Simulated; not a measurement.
# Zr3Si2: from the listed structure to its properties, part 2 of 3

This session takes Zr3Si2 and sets out to find the equilibrium cell, see whether it has a gap, which orbitals make up the states near it and how charge is shared and compare with the cell as listed.

DFT r2SCAN, scalar-relativistic, plane waves, PAW. Earlier steps stand in the parts before.

**3. The relaxation**

input.yaml

```yaml
crystal:
  lattice:
    - [7.10277134, 0.0, 0.0]
    - [0.0, 7.10277134, 0.0]
    - [0.0, 0.0, 3.71373656]
  atoms:
    - { symbol: Zr, position: [0.17407467, 0.67407467, 0.5] }
    - { symbol: Zr, position: [0.82592533, 0.32592533, 0.5] }
    - { symbol: Zr, position: [0.32592533, 0.17407467, 0.5] }
    - { symbol: Zr, position: [0.67407467, 0.82592533, 0.5] }
    - { symbol: Zr, position: [0.0, 0.0, 0.0] }
    - { symbol: Zr, position: [0.5, 0.5, 0.0] }
    - { symbol: Si, position: [0.62185435, 0.12185435, 0.0] }
    - { symbol: Si, position: [0.37814565, 0.87814565, 0.0] }
    - { symbol: Si, position: [0.87814565, 0.62185435, 0.0] }
    - { symbol: Si, position: [0.12185435, 0.37814565, 0.0] }
basis:
  ecutwfc: 500
kpoints:
  mp_grid: { grid: [6, 6, 10] }
hamiltonian:
  xc: r2scan
scf:
  occupations: { method: gaussian, width: 0.1 }
output:
  forces: true
  stress: true
  eigenvalues: true
  write_density: true
  write_potential: true
  elf: true
  volumetric_format: npy
relax:
  adjacent_minimum: "off"
  f_tol: 0.005
  max_steps: 80
  cell: { stress_tol: 0.05 }
```

Run with:

```sh
$ dft run input.yaml --threads 2 --pin off --max-ram 5120MiB --backend cpu --events-out ev --progress --plain --runs-dir out
```

What it wrote:

```text
Warning: RAYON_NUM_THREADS=2 ignored (pool sized by the plan → 2); use --threads N
Engine: dft, x86_64-unknown-linux-gnu
Pseudopotentials: kind: paw
Pseudopotential: Zr, paw, valence charge 12, recommended cutoff 500 eV (meta_gga), Zr.paw
Pseudopotential: Si, paw, valence charge 4, recommended cutoff 500 eV (meta_gga), Si.paw
Functional definition: r2SCAN
  parameter k0 = 0.174
  parameter k1 = 0.065
  parameter a1 = 4.9479
  exchange = r2scan_x(k0 = k0, k1 = k1, a1 = a1)
  correlation = r2scan_c
Crystal: 10 atoms, lattice volume = 187.356 Å³
Basis set: ecut = 500 eV, 4777 PW (Γ), exchange–correlation on 216×216×120 points (64 copies of the dense FFT grid, shifted against one another)
Bands: 54, of which v1, the nominal top of the filled ones, is band 44 counted from 1 (43 counted from 0)
Symmetry: 16 space group operations
Space group: P4/mbm (ITA 127), of the structure as read, at distance tolerance 5.7e-5 Å
k-points: 60 of 360
Non-local potential: Zr, projectors of the file, l = 0: 3, l = 1: 2, l = 2: 2, l = 3: 2
Non-local potential: Si, projectors of the file, l = 0: 2, l = 1: 2, l = 2: 2
PAW form: soft (Blöchl's): semilocal exchange-correlation on the pseudo side does not see the compensation charge
PAW frozen core: Zr, regenerated for the run's functional (the file was generated under x = pbe(κ = 0.804, μ = 0.2195149727645171), c = pbe(β = 0.06672455060314922))
PAW frozen core: Si, regenerated for the run's functional (the file was generated under x = pbe(κ = 0.804, μ = 0.2195149727645171), c = pbe(β = 0.06672455060314922))
PAW one-centre angular grid: Zr, 590 points (default); XC on 160 Gauss nodes
PAW one-centre angular grid: Si, 302 points (default); XC on 160 Gauss nodes
Initial density: superposition of atomic densities (neutral atoms: chi_scale 0, normalization atom), corrected by the library's trained network
Initial wavefunctions: pseudopotential atomic-orbital guess
Functional: x = r2scan, c = r2scan; τ floored in thin density (d = 2e-4 eV/Å³)
SCF iter   1: F=—  HF=-27735.582983 eV  |F-HF|=—  |Δ(HF+E_count)|=         —  Δρ=6.54e-3  dr2=7.12e-2  dr2_τ=7.35e-2  ethr=1.77e-3  ⟨swp⟩=5.8  Hψ=13577  notcnv=0  defer=3
preconditioner: auto → Kerker (q_TF=auto, 2.405 Å⁻¹)  [metal: Δε(μ)=0.006 eV  Ē_g=5.386 eV  σ=0.100 eV  W_gap=0.03  n_scr=38 (ndim 8)  ℏωp=17.2 eV  f_vac=0.000  D(μ)=7.00/eV (n_scr^D=50)]
SCF iter   2: F=—  HF=-27735.782703 eV  |F-HF|=—  |Δ(HF+E_count)|=   2.00e-1  Δρ=4.17e-3  dr2=2.75e-2  dr2_τ=1.13e-3  ethr=8.09e-5  ⟨swp⟩=2.0  Hψ=6798  notcnv=0  defer=212
SCF iter   3: F=—  HF=-27735.781849 eV  |F-HF|=—  |Δ(HF+E_count)|=   8.54e-4  Δρ=7.81e-4  dr2=1.98e-3  dr2_τ=6.95e-4  ethr=3.12e-5  ⟨swp⟩=2.0  Hψ=5313  notcnv=0  defer=212
SCF iter   4: F=—  HF=-27735.782152 eV  |F-HF|=—  |Δ(HF+E_count)|=   3.03e-4  Δρ=2.82e-4  dr2=1.71e-4  dr2_τ=1.55e-5  ethr=2.25e-6  ⟨swp⟩=2.0  Hψ=3788  notcnv=0  defer=212
SCF iter   5: F=—  HF=-27735.782180 eV  |F-HF|=—  |Δ(HF+E_count)|=   2.79e-5  Δρ=8.92e-5  dr2=1.49e-5  dr2_τ=1.87e-6  ethr=1.95e-7  ⟨swp⟩=2.0  Hψ=4261  notcnv=0  defer=212
SCF iter   6: F=—  HF=-27735.782519 eV  |F-HF|=—  |Δ(HF+E_count)|=   3.39e-4  Δρ=1.32e-5  dr2=4.43e-7  dr2_τ=3.54e-8  ethr=1.70e-8  ⟨swp⟩=2.0  Hψ=5640  notcnv=0  defer=212
SCF iter   7: F=-27735.782520 eV  HF=-27735.782520 eV  |F-HF|=3.59e-9  |Δ(HF+E_count)|=   1.74e-7  Δρ=3.50e-6  dr2=3.10e-8  dr2_τ=1.18e-9  ethr=1.14e-10  ⟨swp⟩=14.4  Hψ=22534  notcnv=0
SCF 1 converged in 7 iterations: F = -27735.782520 eV  dr2 = 3.10e-8
relax step   1: F+E_penalty+E_count = -27735.78251955 eV  Δ(F+E_penalty+E_count) = +0.000e0 eV  max|allowed force component| = 1.127e-2 eV/Å  Δτ_max = 0.0000 Å  P = -0.055 GPa  Ω = 187.356 Å³  (7 SCF iters, dr2 threshold 1.00e-7 eV, accepted)
Crystal: 10 atoms, lattice volume = 186.970 Å³
Basis set: ecut = 500 eV, 4753 PW (Γ), exchange–correlation on 216×216×120 points (64 copies of the dense FFT grid, shifted against one another)
Initial density: handed on by an earlier stage of this run
Initial wavefunctions: those handed on with the density
iter 1 solved again at ethr=2.12e-6 eV; its pass at ethr=3.10e-3 eV (dr2=1.87e-3 eV) is discarded
SCF iter   1: F=—  HF=-27735.778143 eV  |F-HF|=—  |Δ(HF+E_count)|=         —  Δρ=6.57e-4  dr2=1.82e-3  dr2_τ=4.71e-3  ethr=2.12e-6  ⟨swp⟩=2.1  Hψ=14591  notcnv=0
preconditioner: auto → Kerker (q_TF=auto, 2.406 Å⁻¹)  [metal: Δε(μ)=0.002 eV  Ē_g=5.365 eV  σ=0.100 eV  W_gap=0.01  n_scr=38 (ndim 8)  ℏωp=17.2 eV  f_vac=0.000  D(μ)=6.97/eV (n_scr^D=50)]
SCF iter   2: F=—  HF=-27735.782094 eV  |F-HF|=—  |Δ(HF+E_count)|=   3.95e-3  Δρ=2.98e-4  dr2=2.24e-4  dr2_τ=2.51e-5  ethr=2.07e-6  ⟨swp⟩=2.0  Hψ=5540  notcnv=0
SCF iter   3: F=—  HF=-27735.782106 eV  |F-HF|=—  |Δ(HF+E_count)|=   1.12e-5  Δρ=1.30e-4  dr2=3.80e-5  dr2_τ=1.24e-6  ethr=2.55e-7  ⟨swp⟩=2.3  Hψ=3986  notcnv=0
SCF iter   4: F=—  HF=-27735.782444 eV  |F-HF|=—  |Δ(HF+E_count)|=   3.38e-4  Δρ=1.89e-5  dr2=4.87e-7  dr2_τ=5.08e-8  ethr=4.31e-8  ⟨swp⟩=2.0  Hψ=4411  notcnv=0
SCF iter   5: F=-27735.782444 eV  HF=-27735.782444 eV  |F-HF|=1.85e-8  |Δ(HF+E_count)|=   2.48e-7  Δρ=4.69e-6  dr2=4.34e-8  dr2_τ=3.90e-9  ethr=2.47e-10  ⟨swp⟩=10.5  Hψ=23095  notcnv=0
SCF 2 converged in 5 iterations: F = -27735.782444 eV  dr2 = 4.34e-8
relax step   2: F+E_penalty+E_count = -27735.78244426 eV  Δ(F+E_penalty+E_count) = +7.528e-5 eV  max|allowed force component| = 2.610e-2 eV/Å  Δτ_max = 0.0036 Å  P = +0.152 GPa  Ω = 186.970 Å³  energy of the carried Pulay correction = +1.748e-4 eV  (5 SCF iters, dr2 threshold 2.18e-7 eV, rejected (line search))
Crystal: 10 atoms, lattice volume = 187.224 Å³
Basis set: ecut = 500 eV, 4769 PW (Γ), exchange–correlation on 216×216×120 points (64 copies of the dense FFT grid, shifted against one another)
iter 1 solved again at ethr=7.43e-7 eV; its pass at ethr=3.10e-3 eV (dr2=6.54e-4 eV) is discarded
SCF iter   1: F=—  HF=-27735.781417 eV  |F-HF|=—  |Δ(HF+E_count)|=         —  Δρ=3.72e-4  dr2=6.43e-4  dr2_τ=1.73e-3  ethr=7.43e-7  ⟨swp⟩=2.0  Hψ=14203  notcnv=0
preconditioner: auto → Kerker (q_TF=auto, 2.406 Å⁻¹)  [metal: Δε(μ)=0.011 eV  Ē_g=5.359 eV  σ=0.100 eV  W_gap=0.06  n_scr=38 (ndim 8)  ℏωp=17.2 eV  f_vac=0.000  D(μ)=6.98/eV (n_scr^D=50)]
SCF iter   2: F=—  HF=-27735.782735 eV  |F-HF|=—  |Δ(HF+E_count)|=   1.32e-3  Δρ=1.65e-4  dr2=8.27e-5  dr2_τ=8.23e-6  ethr=7.31e-7  ⟨swp⟩=2.0  Hψ=5504  notcnv=0
SCF iter   3: F=—  HF=-27735.782738 eV  |F-HF|=—  |Δ(HF+E_count)|=   2.21e-6  Δρ=7.06e-5  dr2=1.36e-5  dr2_τ=4.53e-7  ethr=9.40e-8  ⟨swp⟩=2.4  Hψ=4136  notcnv=0
SCF iter   4: F=—  HF=-27735.782743 eV  |F-HF|=—  |Δ(HF+E_count)|=   5.71e-6  Δρ=1.08e-5  dr2=1.68e-7  dr2_τ=1.20e-8  ethr=1.54e-8  ⟨swp⟩=2.0  Hψ=4401  notcnv=0
SCF iter   5: F=—  HF=-27735.783081 eV  |F-HF|=—  |Δ(HF+E_count)|=   3.37e-4  Δρ=2.70e-6  dr2=1.53e-8  dr2_τ=1.16e-9  ethr=1.91e-10  ⟨swp⟩=2.1  Hψ=4650  notcnv=0
SCF iter   6: F=—  HF=-27735.783081 eV  |F-HF|=—  |Δ(HF+E_count)|=   7.18e-9  Δρ=5.86e-7  dr2=7.20e-10  dr2_τ=2.70e-11  ethr=1.74e-11  ⟨swp⟩=2.0  Hψ=4532  notcnv=0
SCF iter   7: F=-27735.783081 eV  HF=-27735.783081 eV  |F-HF|=7.28e-12  |Δ(HF+E_count)|=  3.09e-10  Δρ=1.63e-7  dr2=6.19e-11  dr2_τ=3.67e-12  ethr=1.00e-12  ⟨swp⟩=6.7  Hψ=16061  notcnv=0
SCF 3 converged in 7 iterations: F = -27735.783081 eV  dr2 = 6.19e-11
relax step   3: F+E_penalty+E_count = -27735.78308054 eV  Δ(F+E_penalty+E_count) = -5.610e-4 eV  max|allowed force component| = 6.008e-3 eV/Å  Δτ_max = 0.0013 Å  P = +0.001 GPa  Ω = 187.224 Å³  energy of the carried Pulay correction = +5.978e-5 eV  (7 SCF iters, accepted)
Crystal: 10 atoms, lattice volume = 187.220 Å³
iter 1 solved again at ethr=4.92e-9 eV; its pass at ethr=3.10e-3 eV (dr2=4.33e-6 eV) is discarded
SCF iter   1: F=—  HF=-27735.783077 eV  |F-HF|=—  |Δ(HF+E_count)|=         —  Δρ=3.83e-5  dr2=4.45e-6  dr2_τ=2.81e-5  ethr=4.92e-9  ⟨swp⟩=2.1  Hψ=13112  notcnv=0
preconditioner: auto → Kerker (q_TF=auto, 2.406 Å⁻¹)  [metal: Δε(μ)=0.012 eV  Ē_g=5.359 eV  σ=0.100 eV  W_gap=0.07  n_scr=38 (ndim 8)  ℏωp=17.2 eV  f_vac=0.000  D(μ)=6.99/eV (n_scr^D=50)]
SCF iter   2: F=—  HF=-27735.783091 eV  |F-HF|=—  |Δ(HF+E_count)|=   1.37e-5  Δρ=2.58e-5  dr2=1.86e-6  dr2_τ=2.51e-8  ethr=4.92e-9  ⟨swp⟩=2.0  Hψ=5876  notcnv=0
SCF iter   3: F=—  HF=-27735.783091 eV  |F-HF|=—  |Δ(HF+E_count)|=   1.51e-7  Δρ=4.37e-6  dr2=4.50e-8  dr2_τ=1.48e-8  ethr=2.12e-9  ⟨swp⟩=2.0  Hψ=4373  notcnv=0
SCF iter   4: F=—  HF=-27735.783091 eV  |F-HF|=—  |Δ(HF+E_count)|=   2.10e-8  Δρ=1.74e-6  dr2=5.32e-9  dr2_τ=6.04e-10  ethr=5.12e-11  ⟨swp⟩=2.0  Hψ=4455  notcnv=0
SCF iter   5: F=-27735.783091 eV  HF=-27735.783091 eV  |F-HF|=1.67e-10  |Δ(HF+E_count)|=   2.72e-9  Δρ=6.33e-7  dr2=8.13e-10  dr2_τ=5.62e-11  ethr=2.56e-12  ⟨swp⟩=7.0  Hψ=16413  notcnv=0
SCF 4 converged in 5 iterations: F = -27735.783091 eV  dr2 = 8.13e-10
relax step   4: F+E_penalty+E_count = -27735.78309100 eV  Δ(F+E_penalty+E_count) = -1.046e-5 eV  max|allowed force component| = 1.462e-3 eV/Å  Δτ_max = 0.0009 Å  P = +0.006 GPa  Ω = 187.220 Å³  energy of the carried Pulay correction = +6.158e-5 eV  (5 SCF iters, dr2 threshold 2.26e-9 eV, accepted)
Initial wavefunctions: pseudopotential atomic-orbital guess (no wavefunctions were taken with the density)
iter 1 solved again at ethr=3.47e-7 eV; its pass at ethr=3.10e-3 eV (dr2=3.05e-4 eV) is discarded
SCF iter   1: F=—  HF=-27735.782655 eV  |F-HF|=—  |Δ(HF+E_count)|=         —  Δρ=7.43e-6  dr2=1.12e-8  dr2_τ=9.89e-8  ethr=3.47e-7  ⟨swp⟩=3.0  Hψ=22689  notcnv=0
eigensolver tolerance schedule: the retry pair's looser diagonalisation over-reported the residual by 27300.87 of it (diagonalisation noise at an unbounded share of the residual, at the tolerance the schedule requests for it); recorded, not acted on — ethr = c·dr2/N_el stays at c = 1.0e-1
SCF iter   2: F=—  HF=-27735.782999 eV  |F-HF|=—  |Δ(HF+E_count)|=   3.43e-4  Δρ=3.73e-6  dr2=3.07e-9  dr2_τ=4.97e-9  ethr=1.27e-11  ⟨swp⟩=3.3  Hψ=8329  notcnv=0
SCF iter   3: F=—  HF=-27735.782999 eV  |F-HF|=—  |Δ(HF+E_count)|=   1.43e-8  Δρ=6.31e-7  dr2=2.96e-10  dr2_τ=1.64e-10  ethr=3.49e-12  ⟨swp⟩=2.0  Hψ=5425  notcnv=0
SCF iter   4: F=-27735.782999 eV  HF=-27735.782999 eV  |F-HF|=3.64e-12  |Δ(HF+E_count)|=  2.29e-10  Δρ=1.50e-7  dr2=2.70e-11  dr2_τ=5.04e-12  ethr=1.00e-12  ⟨swp⟩=8.7  Hψ=16655  notcnv=0
SCF 5 converged in 4 iterations: F = -27735.782999 eV  dr2 = 2.70e-11
relax step   5: F+E_penalty+E_count = -27735.78299877 eV  Δ(F+E_penalty+E_count) = +9.223e-5 eV  max|allowed force component| = 1.457e-3 eV/Å  Δτ_max = 0.0000 Å  P = +0.006 GPa  Ω = 187.220 Å³  stress off target by 7.91e-3 GPa  SCF on the basis re-selected at this cell (its energy is not comparable with the rows above)  (4 SCF iters)
basis re-selected at this cell: Δ(F+E_penalty+E_count) = +9.223e-5 eV, ΔP = -0.000 GPa vs the last step (what re-selecting the basis moved, of the pressure what is left beyond the Pulay correction that the steps carried, after the strain that the cell walked since its last selection, with what the two solves' SCF thresholds leave and, on support functions, any second-order correction that the steps lacked; it is no measure of the basis error at this ecutwfc). This SCF's stress stands 7.91e-3 GPa from its target on what of the cell is left free (relax.cell.stress_tol is 5.00e-2 GPa) and its largest allowed force component is 1.46e-3 eV/Å (relax.f_tol is 5.00e-3 eV/Å): within both
SCF converged after 4 iterations
Free energy (F): -27735.782999 eV
Harris-Foulkes:  -27735.782999 eV  (|F-HF|=3.64e-12)
Internal energy: -27735.748057 eV  (E = F + TS)
E sigma→0 (E₀):  -27735.765528 eV
Entropy (-TS):   -0.034942 eV (-3.494 meV/atom)
Fermi energy:    13.317629 eV
--- Per-component energies (eV) ---
  E_band       = -548.809645
  E_kinetic    = 2165.335651
  E_local      = -3936.485627  (includes V_loc(G=0)·N_el)
  E_nonlocal   = 573.873930
  E_hartree    = 1267.758540
  E_xc         = -1146.891083
  E_vxc        = -1474.773189  (∫ρ·V_xc dr)
  E_paw        = -19903.279237  (= ΣΔE_a)
  E_vpaw       = -494.656414  (= ΣTr[D̂ρ^β])
  E_aug_tail   = 0.000071  (compensation charges beyond the density's cutoff)
  E_vtau       = 82.378984  (kinetic-family band-sum trace: ∫τ·v_τ [+ j·A + Jᵃ·Aᵃ] dr)
  E_ewald      = -6754.766120
  E_core_change = -1.294182  (= ΣΔE_core)
  E_smearing   = -0.034942  (= −TS)
  E_closure    = 0.000000  (closes the sum)
  Σ components = -27735.782999   (vs F -27735.782999, Δ=0.00e0)
--- Forces (eV/Å), atoms counted from 1 ---
  atom   1  Zr     0.00114529     0.00114529     0.00000000
  atom   2  Zr    -0.00114529    -0.00114529     0.00000000
  atom   3  Zr    -0.00114529     0.00114529     0.00000000
  atom   4  Zr     0.00114529    -0.00114529     0.00000000
  atom   5  Zr    -0.00000000    -0.00000000     0.00000000
  atom   6  Zr    -0.00000000     0.00000000     0.00000000
  atom   7  Si    -0.00145704    -0.00145704     0.00000000
  atom   8  Si     0.00145704     0.00145704     0.00000000
  atom   9  Si     0.00145704    -0.00145704     0.00000000
  atom  10  Si    -0.00145704     0.00145704     0.00000000
  max |Σ_I F_I| component: 2.60e-17 eV/Å
--- Stress (GPa, compression-positive) ---
        0.007914       0.000000       0.000000
        0.000000       0.007914       0.000000
        0.000000       0.000000       0.000970
  P = ⅓ Tr σ = 0.0056 GPa (0.056 kbar)
--- Band table (eV; the first three rows and the last of 60) ---
  k-point 0: bands = ["-36.7867", "-36.7422", "-36.7414", "-36.7414", "-36.6072", "-36.5796", "-14.4147", "-14.4147", "-14.3306", "-14.2293", "-14.1732", "-14.1467", "-14.1467", "-14.1323", "-14.0987", "-14.0987", "-14.0985", "-14.0020", "-13.9618", "-13.9618", "-13.8666", "-13.7626", "-13.7273", "-13.7273", "2.6414", "4.1000", "6.0846", "6.0846", "8.5237", "9.5561", "9.8707", "9.8707", "9.9854", "10.6343", "11.0254", "11.0379", "12.1069", "12.1069", "12.2011", "12.7804", "12.7804", "12.8138", "13.0812", "13.1202", "14.2877", "14.4218", "14.7075", "14.7075", "15.1369", "15.7214", "15.7978", "15.7978", "15.9186", "16.1513"]
  k-point 1: bands = ["-36.7836", "-36.7413", "-36.7405", "-36.7405", "-36.6064", "-36.5811", "-14.3987", "-14.3987", "-14.3269", "-14.2427", "-14.1936", "-14.1936", "-14.1739", "-14.1691", "-14.1146", "-14.0907", "-14.0907", "-14.0004", "-13.9338", "-13.9338", "-13.8349", "-13.7829", "-13.7424", "-13.7424", "2.7602", "4.0957", "6.1604", "6.1604", "8.6281", "9.5500", "9.9341", "9.9341", "9.9474", "10.7038", "10.8908", "10.9363", "11.8346", "11.8346", "12.2767", "12.3048", "12.7537", "12.8151", "12.8151", "13.8952", "14.0443", "14.7843", "14.7893", "14.7893", "15.1440", "15.1440", "15.2443", "15.8892", "16.2510", "16.2510"]
  k-point 2: bands = ["-36.7750", "-36.7390", "-36.7381", "-36.7381", "-36.6043", "-36.5853", "-14.3562", "-14.3562", "-14.3173", "-14.2761", "-14.2761", "-14.2707", "-14.2584", "-14.1670", "-14.1567", "-14.0793", "-14.0793", "-13.9961", "-13.8874", "-13.8874", "-13.8342", "-13.7862", "-13.7862", "-13.7763", "3.0965", "4.0770", "6.3658", "6.3658", "8.9315", "9.4473", "9.8051", "10.0680", "10.0680", "10.3100", "10.7461", "10.8940", "11.3851", "11.3851", "12.0143", "12.5908", "12.7079", "12.7079", "12.8580", "13.3077", "14.3956", "14.3956", "14.7462", "14.8710", "14.8710", "15.5681", "15.8365", "15.8365", "15.8403", "16.1300"]
  k-point 59: bands = ["-36.7414", "-36.7414", "-36.7321", "-36.7321", "-36.5988", "-36.5988", "-14.4769", "-14.4769", "-14.3244", "-14.3244", "-14.2629", "-14.2629", "-14.2217", "-14.2217", "-14.0569", "-14.0569", "-14.0506", "-14.0506", "-14.0218", "-14.0218", "-13.8289", "-13.8289", "-13.7654", "-13.7654", "4.3709", "4.3709", "6.2827", "6.2827", "8.7183", "8.7183", "10.0793", "10.0793", "10.4334", "10.4334", "10.4607", "10.4607", "11.6092", "11.6092", "12.0245", "12.0245", "12.5008", "12.5008", "12.6627", "12.6627", "12.6972", "12.6972", "15.3974", "15.3974", "16.9422", "16.9422", "16.9955", "16.9955", "17.0231", "17.0231"]
--- Relaxed structure (4 steps of the walk, 3 accepted, 1 SCFs on fresh bases) ---
  F+E_penalty+E_count = -27735.78299877 eV   max|allowed force component| = 1.457e-3 eV/Å   (the final SCF, on the basis selected at the relaxed cell)
  cell:  # Å, volume = 187.2198 Å³
    - [7.108439856188598, 0.0, 0.0]
    - [0.0, 7.108439856188598, 0.0]
    - [0.0, 0.0, 3.7051280718936637]
  atoms:
    - { symbol: Zr, position: [0.17391366693426322, 0.6739136669342632, 0.5000000000000001] }
    - { symbol: Zr, position: [0.826086333065737, 0.326086333065737, 0.5000000000000001] }
    - { symbol: Zr, position: [0.326086333065737, 0.17391366693426322, 0.5000000000000001] }
    - { symbol: Zr, position: [0.6739136669342632, 0.826086333065737, 0.5000000000000001] }
    - { symbol: Zr, position: [-1.717255681845157e-21, -1.5264494949734732e-21, 0.0] }
    - { symbol: Zr, position: [0.5000000000000001, 0.5000000000000001, 0.0] }
    - { symbol: Si, position: [0.6219463333341205, 0.12194633333412042, 0.0] }
    - { symbol: Si, position: [0.37805366666587975, 0.8780536666658798, 0.0] }
    - { symbol: Si, position: [0.8780536666658798, 0.6219463333341205, 0.0] }
    - { symbol: Si, position: [0.12194633333412042, 0.37805366666587975, 0.0] }
```

Wall time 2.2 min (2 threads of Intel Xeon Platinum 8488C (Sapphire Rapids), shared host); peak memory 1.2 GiB.

The steps of the relaxation:

| step | energy from step 1 (eV/cell) | largest force component (eV/Å) | pressure (GPa) | volume (Å³) |
| --- | --- | --- | --- | --- |
| 1 | 0.0000 | 0.0113 | -0.05 | 187.36 |
| 2 | 0.0001 | 0.0261 | 0.15 | 186.97 |
| 3 | -0.0006 | 0.0060 | 0.00 | 187.22 |
| 4 | -0.0006 | 0.0015 | 0.01 | 187.22 |
| 5 | -0.0005 | 0.0015 | 0.01 | 187.22 |

Step 1 is the start. Step 5 repeats the geometry before it on a plane-wave basis chosen anew for that cell, so its energy need not be comparable with the rows above. Step 2 was tried and not accepted.

|  | before | after | change |
| --- | --- | --- | --- |
| a (Å) | 7.103 | 7.108 | +0.1 % |
| b (Å) | 7.103 | 7.108 | +0.1 % |
| c (Å) | 3.714 | 3.705 | -0.2 % |
| volume (Å³/atom) | 18.74 | 18.72 | -0.1 % |
| shortest distance (Å) | 2.448 | 2.452 | +0.2 % |
| space group (0.01 Å) | P4/mbm | P4/mbm | same |

Forces and stress were held to the start's 16 operations: a distortion of lower symmetry was not tested.

Density in a lattice plane of the grid's cell (edges 7.11 and 7.11 Å, at 0.000 of the third edge), which holds Zr and Si.

Ten even steps from '0' (0.08 e/Å³) to '9' (3.97 e/Å³):
```
995100000000000000000159
542000000000000000000024
100000000000000000000000
000000000000000000000000
000000000000000000000000
000000000000000000000000
000000000000100000000000
000000000024542000000000
000000000159995100000000
000000000279697200000000
000000000159995100000000
000000000024542000000000
000000000000100000000000
000000000000000000000000
000000000000000000000000
000000000000000000000000
100000000000000000000000
542000000000000000000024
995100000000000000000159
697200000000000000000279
```
Columns run along the first of these edges and rows up along the second, over one cell in 24 and 20 even steps from the bottom left corner. Atoms in the plane (fractional): Zr at (1.00, 1.00), Zr at (0.50, 0.50), Si at (0.62, 0.12), Si at (0.38, 0.88), Si at (0.88, 0.62), Si at (0.12, 0.38).

ELF in the same plane.

Values, 12 rows by 12 columns:
```
0.80 0.66 0.17 0.75 0.27 0.19 0.64 0.51 0.49 0.51 0.16 0.66
0.11 0.16 0.51 0.76 0.30 0.27 0.71 0.49 0.28 0.46 0.51 0.17
0.70 0.51 0.46 0.69 0.76 0.75 0.70 0.51 0.46 0.69 0.76 0.75
0.71 0.49 0.28 0.46 0.51 0.17 0.11 0.16 0.51 0.76 0.30 0.27
0.64 0.51 0.49 0.51 0.16 0.66 0.80 0.66 0.17 0.75 0.27 0.19
0.72 0.64 0.71 0.70 0.11 0.80 0.00 0.80 0.11 0.70 0.71 0.64
0.64 0.19 0.27 0.75 0.17 0.66 0.80 0.66 0.16 0.51 0.49 0.51
0.71 0.27 0.30 0.76 0.51 0.16 0.11 0.17 0.51 0.46 0.28 0.49
0.70 0.75 0.76 0.69 0.46 0.51 0.70 0.75 0.76 0.69 0.46 0.51
0.11 0.17 0.51 0.46 0.28 0.49 0.71 0.27 0.30 0.76 0.51 0.16
0.80 0.66 0.16 0.51 0.49 0.51 0.64 0.19 0.27 0.75 0.17 0.66
0.00 0.80 0.11 0.70 0.71 0.64 0.72 0.64 0.71 0.70 0.11 0.80
```
Columns run along the first of these edges and rows up along the second, over one cell in 12 and 12 even steps from the bottom left corner. Atoms in the plane (fractional): Zr at (1.00, 1.00), Zr at (0.50, 0.50), Si at (0.62, 0.12), Si at (0.38, 0.88), Si at (0.88, 0.62), Si at (0.12, 0.38).

Both are smooth fields of the valence electrons: close to the nuclei they are not physical.

The highest ELF values outside the cores: 0.80 beside Si, off the lines to its neighbours, 1.0 Å from Si; 0.72 on the Si–Si line, 1.2 Å from Si; 0.59 between the atoms, 2.0 Å from Zr.

(Part 2 of 3 ends here.)
